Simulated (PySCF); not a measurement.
# InF (SMILES [F][In]): PBE/def2-TZVPP (core potential)

What is the energy change on altering one bond length of InF at PBE/def2-TZVPP (core potential)? The job is set up through a Python script.

The results are computed with PySCF 2.14.0.

4 further runs of the same task are left out: 4 set aside as unsound or not needed. Runs told in other sessions of the task aren't counted.

## (1) The system as given

InF: 2 atoms, total charge 0, spin state singlet. SMILES: `[F][In]`. Geometry: a GFN2-xTB relaxation, a rough one for these elements and not checked as a minimum.

Bond lengths: F1–In2 2.025 Å.

## (2) The energy at PBE/def2-TZVPP (core potential)

The input, input.py:

```python
from pyscf import gto, dft

system = gto.M(
    atom='''
F      0.000000     0.000000     0.000000
In     0.000000     0.000000     3.827621
''',
    unit='bohr',
    ecp={'In': 'def2-svp'},
    basis='def2-tzvpp',
    verbose=4,
    max_memory=1860,
    charge=0,
)

ks = dft.RKS(system, xc='pbe')
ks.conv_tol = 1e-10
ks.grids.level = 5
ks.kernel()
if not ks.converged:
    ks = ks.newton().run(ks.mo_coeff, ks.mo_occ)

e_tot = ks.e_tot
print(f'total energy: {e_tot:.8f} hartree')
```

Started as:

```sh
$ OMP_NUM_THREADS=1 python input.py
```

What it wrote:

```text
PySCF version 2.14.0

[INPUT] num. atoms = 2
[INPUT] num. electrons = 30
[INPUT] charge = 0
[INPUT] spin (= nelec alpha-beta = 2S) = 0
[INPUT] symmetry False subgroup None
[INPUT] Mole.unit = bohr
[INPUT] Symbol           X                Y                Z      unit          X                Y                Z       unit  Magmom
[INPUT]  1 F      0.000000000000   0.000000000000   0.000000000000 AA    0.000000000000   0.000000000000   0.000000000000 Bohr   0.0
[INPUT]  2 In     0.000000000000   0.000000000000   2.025489805239 AA    0.000000000000   0.000000000000   3.827621000000 Bohr   0.0

nuclear repulsion = 49.3779295285505
number of shells = 27
number of NR pGTOs = 137
number of NR cGTOs = 81
basis = def2-tzvpp
ecp = {'In': 'def2-svp'}

******** <class 'pyscf.dft.rks.RKS'> ********
method = RKS
initial guess = minao
damping factor = 0
level_shift factor = 0
DIIS = <class 'pyscf.scf.diis.CDIIS'>
diis_start_cycle = 1
diis_space = 8
diis_damp = 0
SCF conv_tol = 1e-10
SCF conv_tol_grad = None
SCF max_cycles = 50
direct_scf = True
direct_scf_tol = 1e-13
XC library pyscf.dft.libxc version 7.0.0
    S. Lehtola, C. Steigemann, M. J.T. Oliveira, and M. A.L. Marques.,  SoftwareX 7, 1–5 (2018)
XC functionals = pbe
    J. P. Perdew, K. Burke, and M. Ernzerhof.,  Phys. Rev. Lett. 77, 3865 (1996)
    J. P. Perdew, K. Burke, and M. Ernzerhof.,  Phys. Rev. Lett. 78, 1396 (1997)
    J. P. Perdew, K. Burke, and M. Ernzerhof.,  Phys. Rev. Lett. 77, 3865 (1996)
    J. P. Perdew, K. Burke, and M. Ernzerhof.,  Phys. Rev. Lett. 78, 1396 (1997)
radial grids:
    Treutler-Ahlrichs [JCP 102, 346 (1995); DOI:10.1063/1.469408] (M4) radial grids

becke partition: Becke, JCP 88, 2547 (1988); DOI:10.1063/1.454033
pruning grids: <function nwchem_prune>
grids dens level: 5
symmetrized grids: False
atomic radii adjust function: <function treutler_atomic_radii_adjust>
small_rho_cutoff = 0
Set gradient conv threshold to 1e-05
Initial guess from minao.
tot grids = 91208
init E= -257.426763481101
  HOMO = -0.71864955096535  LUMO = -0.492962579683534  gap/eV = 6.14126
cycle= 1 E= -289.300559127567  delta_E= -31.9  |g|= 2.01  |ddm|= 43.6
  HOMO = -0.0713317312966706  LUMO = 0.00232452550312523  gap/eV = 2.00429
cycle= 2 E= -287.875719175261  delta_E= 1.42  |g|= 3.76  |ddm|= 9.09
  HOMO = -0.248168366004219  LUMO = -0.0723937296215952  gap/eV = 4.78307
cycle= 3 E= -289.84893488037  delta_E= -1.97  |g|= 0.92  |ddm|= 3.63
  HOMO = -0.228592652899007  LUMO = -0.081044318426482  gap/eV = 4.01499
cycle= 4 E= -289.980848682246  delta_E= -0.132  |g|= 0.356  |ddm|= 0.808
  HOMO = -0.234384018484977  LUMO = -0.0808165590388268  gap/eV = 4.17878
cycle= 5 E= -289.997894051021  delta_E= -0.017  |g|= 0.0758  |ddm|= 0.232
  HOMO = -0.235894131412383  LUMO = -0.0814560382101788  gap/eV = 4.20247
cycle= 6 E= -289.999057997383  delta_E= -0.00116  |g|= 0.022  |ddm|= 0.0882
  HOMO = -0.238266366361426  LUMO = -0.082403202023958  gap/eV = 4.24125
cycle= 7 E= -289.999133223514  delta_E= -7.52e-05  |g|= 0.00363  |ddm|= 0.0242
  HOMO = -0.238104801404941  LUMO = -0.082439778529717  gap/eV = 4.23586
cycle= 8 E= -289.999136381084  delta_E= -3.16e-06  |g|= 0.000561  |ddm|= 0.00388
  HOMO = -0.238088276371432  LUMO = -0.0824029391561945  gap/eV = 4.23641
cycle= 9 E= -289.999136446365  delta_E= -6.53e-08  |g|= 2.62e-05  |ddm|= 0.000692
  HOMO = -0.238087550472052  LUMO = -0.0824027305124413  gap/eV = 4.23640
cycle= 10 E= -289.999136446458  delta_E= -9.27e-11  |g|= 1.05e-05  |ddm|= 2.33e-05
  HOMO = -0.238087312800797  LUMO = -0.0824030454939875  gap/eV = 4.23638
cycle= 11 E= -289.999136446485  delta_E= -2.69e-11  |g|= 4.28e-07  |ddm|= 9.12e-06
  HOMO = -0.23808743536501  LUMO = -0.0824030873601106  gap/eV = 4.23639
Extra cycle  E= -289.999136446486  delta_E= -9.66e-13  |g|= 1.22e-06  |ddm|= 1.15e-06
converged SCF energy = -289.999136446486
total energy: -289.99913645 hartree
```

Wall time 5.4 s (1 thread of Arm Neoverse V2, shared host); peak memory 0.37 GiB.

## (3) The distorted shape

The input, run.py:

```python
from pyscf import gto, dft

mol = gto.M(
    atom='''
F      0.000000     0.000000    -1.148216
In     0.000000     0.000000     3.827621
''',
    basis='def2-tzvpp',
    max_memory=1860,
    charge=0,
    ecp={'In': 'def2-svp'},
    verbose=3,
    unit='bohr',
)

mf = dft.RKS(mol, xc='pbe')
mf.grids.level = 5
mf.conv_tol = 1e-10
mf.kernel()
if not mf.converged:
    mf = mf.newton().run(mf.mo_coeff, mf.mo_occ)

e_final = mf.e_tot
print(f'total energy: {e_final:.8f} hartree')
```

Started as:

```sh
$ OMP_NUM_THREADS=1 python run.py
```

What it wrote:

```text
converged SCF energy = -289.955114365416
total energy: -289.95511437 hartree
```

Wall time 6.3 s (1 thread of Arm Neoverse V2, shared host); peak memory 0.37 GiB.

## (4) Summary of results

Level: PBE/def2-TZVPP (core potential).

| quantity | value |
| --- | --- |
| first shape: total energy | -289.99914 Eh |
| first shape: dipole moment | 3.22 D |
| first shape: HOMO energy | -6.48 eV |
| first shape: LUMO energy | -2.24 eV |
| first shape: HOMO–LUMO gap | 4.24 eV |
| distorted shape: total energy | -289.95511 Eh |
| distorted shape: dipole moment | 6.60 D |
| distorted shape: HOMO energy | -5.53 eV |
| distorted shape: LUMO energy | -2.99 eV |
| distorted shape: HOMO–LUMO gap | 2.54 eV |
| energy change with the F1–In2 bond stretched from 2.025 to 2.633 Å | 1.198 eV |

With the F1–In2 bond stretched from 2.025 to 2.633 Å the energy rises by 1.20 eV (116 kJ/mol). The first shape isn't relaxed at this level, so the change isn't measured from a minimum.
